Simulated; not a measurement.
# Os: stress in a strained cell

Os is deformed so: zz strain of +1 %. What stress and forces result, by LAPW, PAW and all-electron datasets made for the crystal?

Program: an electronic-structure code. Level of theory: DFT PBEsol, scalar-relativistic. These are calculated values, not measurements.

## (1) Starting point

It takes space group P6_3/mmc (No. 194, hexagonal). Conventional cell: a = 2.734 Å, b = 2.734 Å, c = 4.320 Å, α = 90.00°, β = 90.00°, γ = 120.00°. Os (site symmetry -6m2) has 12 Os at 2.68 to 2.73 Å as nearest neighbours.

Coordinates:

```
Os
1.0
     2.73410    0.00000    0.00000
    -1.36705    2.36780    0.00000
     0.00000    0.00000    4.31970
Os
2
Direct
  0.33333 0.66667 0.25000
  0.66667 0.33333 0.75000
```

Atoms are numbered in the order of the input: Os1, Os2.

## (2) After the deformation

Space group P6_3/mmc before, P6_3/mmc after.

## (3) Full-potential LAPW

The input, input.yaml:

```yaml
crystal:
  lattice:
    - [2.7340999755, 0.0, 0.0]
    - [-1.3670499878, 2.3678000353, 0.0]
    - [0.0, 0.0, 4.362897]
  atoms:
    - { symbol: Os, position: [0.3333333333, 0.6666666667, 0.25] }
    - { symbol: Os, position: [0.6666666667, 0.3333333333, 0.75] }
kpoints:
  mp_grid: { grid: [17, 17, 10] }
  band_path:
    path:
      - [0.0, 0.0, 0.0]
      - [0.5, 0.0, 0.0]
      - [0.3333333333, 0.3333333333, 0.0]
      - [0.0, 0.0, 0.0]
      - [0.0, 0.0, 0.5]
      - [0.5, 0.0, 0.5]
      - [0.3333333333, 0.3333333333, 0.5]
      - [0.0, 0.0, 0.5]
      - [0.5, 0.0, 0.5]
    npoints: 5
scf:
  occupations: { method: fermi_dirac, width: 0.08 }
hamiltonian:
  xc: pbesol
  pseudopotentials: { kind: all_electron, lapw: { basis_error: 0.001 } }
output:
  forces: true
  stress: true
  eigenvalues: true
```

Launch:

```
$ dft run input.yaml --threads 1 --pin off --max-ram 3072MiB --backend cpu --events-out ev --progress --plain --runs-dir out
```

Output, shortened:

```text
LAPW: plane waves up to 8.726 Å⁻¹, error target 1.0e-3 eV per atom; small_component_spin mean_spin; Os in spheres of 1.346 Å, 40 of its electrons in bands, Dirac shells []
[...]
Pseudopotentials: kind: all_electron
Pseudopotential: Os, LAPW, valence charge 40, Koelling and Harmon's equation, gaussian nucleus
Functional definition: PBEsol
[...]
Crystal: 2 atoms, lattice volume = 28.245 Å³
Basis set: ecut = 290.08936287223656 eV, 313 PW (Γ), exchange–correlation at level 2
Bands: 48, of which v1, the nominal top of the filled ones, is band 40 counted from 1 (39 counted from 0)
Symmetry: 24 space group operations
Space group: P63/mmc (ITA 194), of the structure as read, at distance tolerance 3.0e-5 Å
k-points: 198 of 2890
[...]
SCF iter   1: F=—  HF=-938585.252613 eV  |F-HF|=—  |Δ(HF+E_count)|=         —  Δρ=2.86e-2  dr2=9.83e-2  ethr=1.22e-4  ⟨swp⟩=3.0  Hψ=60193  notcnv=0
[...]
SCF iter   8: F=-938584.891801 eV  HF=-938584.891801 eV  |F-HF|=2.55e-8  |Δ(HF+E_count)|=   2.24e-7  Δρ=1.56e-5  dr2=6.43e-8  ethr=1.36e-9  ⟨swp⟩=2.0  Hψ=27831  notcnv=0
[...]
NSCF: frozen V_eff on 41 k-points
SCF converged after 8 iterations
Free energy (F): -938584.891801 eV
[...]
E sigma→0 (E₀):  -938584.878298 eV
Entropy (-TS):   -0.027006 eV (-13.503 meV/atom)
Fermi energy:    32.225493 eV
[...]
--- Forces (eV/Å), atoms counted from 1 ---
  atom   1  Os    -0.00000000    -0.00000000    -0.00000000
  atom   2  Os     0.00000000     0.00000000     0.00000000
[...]
--- Stress (GPa, compression-positive) ---
       -4.667706      -0.000000       0.000000
       -0.000000      -4.667706      -0.000000
        0.000000      -0.000000     -11.381204
  P = ⅓ Tr σ = -6.9055 GPa (-69.055 kbar)
--- Band table (eV; the first three rows and the last of 198) ---
[...]
```

Wall time 82 s (1 thread of Arm Neoverse V2, shared host); peak memory 0.8 GiB.

Read from it: pressure -6.91 GPa; no gap.

## (4) PAW with frozen cores

The input, input.yaml:

```yaml
crystal:
  lattice:
    - [2.7340999755, 0.0, 0.0]
    - [-1.3670499878, 2.3678000353, 0.0]
    - [0.0, 0.0, 4.362897]
  atoms:
    - { symbol: Os, position: [0.3333333333, 0.6666666667, 0.25] }
    - { symbol: Os, position: [0.6666666667, 0.3333333333, 0.75] }
kpoints:
  mp_grid: { grid: [17, 17, 10] }
scf:
  occupations: { method: fermi_dirac, width: 0.08 }
hamiltonian:
  xc: pbesol
  pseudopotentials: { kind: paw }
output:
  forces: true
  stress: true
  eigenvalues: true
  efg: { contact_densities: true }
  write_density: true
  write_potential: true
  elf: true
  volumetric_format: npy
```

Launch:

```
$ dft run input.yaml --threads 1 --pin off --max-ram 3072MiB --backend cpu --events-out ev --progress --plain --runs-dir out
```

Output, shortened:

```text
Os: output.efg is read without spin–orbit coupling, which moves field gradients at and beside such atoms by some per cent and up to a factor of two; PAW files take it under magnetization.noncollinear and magnetization.spin_orbit
[...]
Pseudopotentials: kind: paw
Pseudopotential: Os, paw, valence charge 16, recommended cutoff 420 eV (normal)
[... 1 set-up line as earlier in the session ...]
[...]
Crystal: 2 atoms, lattice volume = 28.245 Å³
Basis set: ecut = 420 eV, 573 PW (Γ), exchange–correlation on 40×40×60 points (8 copies of the dense FFT grid, shifted against one another)
Bands: 20, of which v1, the nominal top of the filled ones, is band 16 counted from 1 (15 counted from 0)
[... 2 set-up lines as earlier in the session ...]
k-points: 198 of 2890
[...]
  atom   2  Os     0.00000000     0.00000000     0.00000000
[...]
--- Stress (GPa, compression-positive) ---
       -4.680235      -0.000000       0.000000
       -0.000000      -4.680235      -0.000000
        0.000000      -0.000000     -11.384566
  P = ⅓ Tr σ = -6.9150 GPa (-69.150 kbar)
--- PAW observables at the nuclei: V_zz in 10²¹ V/m², potentials from the cell's mean, atoms counted from 1 ---
  atom   1  Os V_zz =    -4.334462   η = 0.0000   by run symmetry: allowed
            electrostatic potential = -15469.602623 V   contact ρ = 10298585.749529 e/Å³
  atom   2  Os V_zz =    -4.334462   η = 0.0000   by run symmetry: allowed
            electrostatic potential = -15469.602623 V   contact ρ = 10298585.749529 e/Å³
--- Band table (eV; the first three rows and the last of 198) ---
  k-point 0: bands = ["-61.0445", "-60.9375", "-21.0055", "-20.0955", "-20.0955", "-19.9311", "-19.9311", "-19.8943", "14.6419", "17.7946", "22.5350", "22.5350", "22.6617", "23.3412", "23.3412", "24.0972", "24.0972", "25.4277", "27.2284", "27.2284"]
[...]
```

It took 6.3 s on 1 thread of Arm Neoverse V2, shared host; peak memory 0.41 GiB.

In short: pressure -6.92 GPa; no gap; Vzz Os1 -4.33 (η = 0.00) (10²¹ V/m²).

Density in a lattice plane of the grid's cell (edges 2.73 and 4.36 Å, at 0.333 of the third edge), which holds Os.

Ten even steps from ' ' (0.33 e/Å³) to '@' (7.91 e/Å³):
```
                  ........      
              ..::----==--::..  
            ..::==**####**++--..
            ..==**%%@@@@@@##++::
..          ::==##@@@@@@@@%%++::
            ..==**%%@@@@@@##++::
            ..::==**####**++--..
              ..::----==--::..  
                  ........      
                                
                                
                                
    ....                        
  ..........                    
....::::....                    
  ..........                    
    ....                        
                                
                                
                                
```
Columns run along the first of these edges and rows up along the second, over one cell in 16 and 20 even steps from the bottom left corner. Atoms in the plane (fractional): Os at (0.67, 0.75).

ELF in the same plane.

Values, 12 rows by 8 columns:
```
0.28 0.34 0.33 0.29 0.42 0.53 0.51 0.36
0.30 0.35 0.31 0.40 0.67 0.63 0.66 0.60
0.36 0.36 0.32 0.47 0.69 0.40 0.50 0.66
0.30 0.35 0.31 0.40 0.67 0.63 0.66 0.60
0.28 0.34 0.33 0.29 0.42 0.53 0.51 0.36
0.36 0.31 0.32 0.36 0.30 0.25 0.26 0.33
0.28 0.24 0.26 0.31 0.37 0.36 0.36 0.36
0.30 0.39 0.37 0.30 0.30 0.34 0.34 0.29
0.35 0.48 0.46 0.33 0.28 0.32 0.31 0.27
0.30 0.39 0.37 0.30 0.30 0.34 0.34 0.29
0.28 0.24 0.26 0.31 0.37 0.36 0.36 0.36
0.36 0.31 0.32 0.36 0.30 0.25 0.26 0.33
```
Columns run along the first of these edges and rows up along the second, over one cell in 8 and 12 even steps from the bottom left corner. Atoms in the plane (fractional): Os at (0.67, 0.75).

Both are smooth fields of the valence electrons: close to the nuclei they are not physical.

## (5) Datasets made for this crystal

Changes to input.yaml since step 4:

```diff
@@ -14,3 +14,3 @@
   xc: pbesol
-  pseudopotentials: { kind: paw }
+  pseudopotentials: { kind: all_electron, datasets: crystal }
 output:
@@ -20,5 +20 @@
   efg: { contact_densities: true }
-  write_density: true
-  write_potential: true
-  elf: true
-  volumetric_format: npy
```

Launch:

```
$ dft run input.yaml --threads 1 --pin off --max-ram 3072MiB --backend cpu --events-out ev --progress --plain --runs-dir out
```

Output, shortened:

```text
[...]
band count auto-derived: 13 (N_el = 16.0; filled up to band 8; 12 by the electrons, moments and atoms)
Os: output.efg is read without spin–orbit coupling, which moves field gradients at and beside such atoms by some per cent and up to a factor of two; PAW files take it under magnetization.noncollinear and magnetization.spin_orbit
[...]
[... 1 set-up line as earlier in the session ...]
Pseudopotential: Os, paw, valence charge 30, recommended cutoff 320 eV (normal), Koelling and Harmon's equation, gaussian nucleus
[... 1 set-up line as earlier in the session ...]
[...]
Crystal: 2 atoms, lattice volume = 28.245 Å³
Basis set: ecut = 320 eV, 373 PW (Γ), exchange–correlation on 32×32×54 points (8 copies of the dense FFT grid, shifted against one another)
Bands: 13, of which v1, the nominal top of the filled ones, is band 8 counted from 1 (7 counted from 0)
[... 1 set-up line as earlier in the session ...]
[...]
  atom   1  Os    -0.00000000    -0.00000000    -0.00000000
  atom   2  Os     0.00000000     0.00000000     0.00000000
[...]
--- Stress (GPa, compression-positive) ---
       -4.669965      -0.000000       0.000000
       -0.000000      -4.669965      -0.000000
        0.000000      -0.000000     -11.385253
  P = ⅓ Tr σ = -6.9084 GPa (-69.084 kbar)
  It holds what live shells' own plane waves past their cutoff add
--- PAW observables at the nuclei: V_zz in 10²¹ V/m², potentials from the cell's mean, atoms counted from 1 ---
  atom   1  Os V_zz =    -4.378321   η = 0.0000   by run symmetry: allowed
            electrostatic potential = -15466.703956 V   contact ρ = 10292932.176395 e/Å³
  atom   2  Os V_zz =    -4.378321   η = 0.0000   by run symmetry: allowed
            electrostatic potential = -15466.703956 V   contact ρ = 10292932.176395 e/Å³
--- Band table (eV; the first three rows and the last of 198) ---
  k-point 0: bands = ["21.3028", "24.4502", "29.1895", "29.1895", "29.3168", "29.9954", "29.9954", "30.7514", "30.7514", "32.0823", "33.8814"]
[...]
```

Wall time 20 s (1 thread of Arm Neoverse V2, shared host); peak memory 0.67 GiB.

In short: pressure -6.91 GPa; no gap; Vzz Os1 -4.38 (η = 0.00) (10²¹ V/m²).

## (6) Side by side

Stress (GPa, compression positive):

```csv
method,xx,yy,zz,yz,xz,xy
LAPW,-4.67,-4.67,-11.38,0.00,0.00,0.00
PAW,-4.68,-4.68,-11.38,0.00,0.00,0.00
crystal datasets,-4.67,-4.67,-11.39,0.00,0.00,0.00
```

| method | pressure (GPa) | Vzz Os1 (10²¹ V/m²) | SCF cycles, all passes |
| --- | --- | --- | --- |
| LAPW | -6.91 | – | 8 |
| PAW | -6.92 | -4.33 | 6 |
| crystal datasets | -6.91 | -4.38 | 8 |

## (7) Outcome

```
                                 quantity                                              value
                                 pressure  LAPW -6.91, PAW -6.92, crystal datasets -6.91 GPa
largest shear or deviatoric stress (LAPW)                                           4.48 GPa
```

What this shows: The largest part of the stress beyond the pressure is 4.48 GPa in size, in the zz component; the atoms are carried along and not relaxed. No run of the undeformed cell stands beside it, so the pressure holds what the given cell had before the change. PAW: stress within 0.01 GPa of LAPW. Crystal datasets: stress within 0.01 GPa of LAPW. Spin-orbit coupling is left out, though the cell holds Os; in elements this heavy it can shift bands and gaps by tenths of an eV.
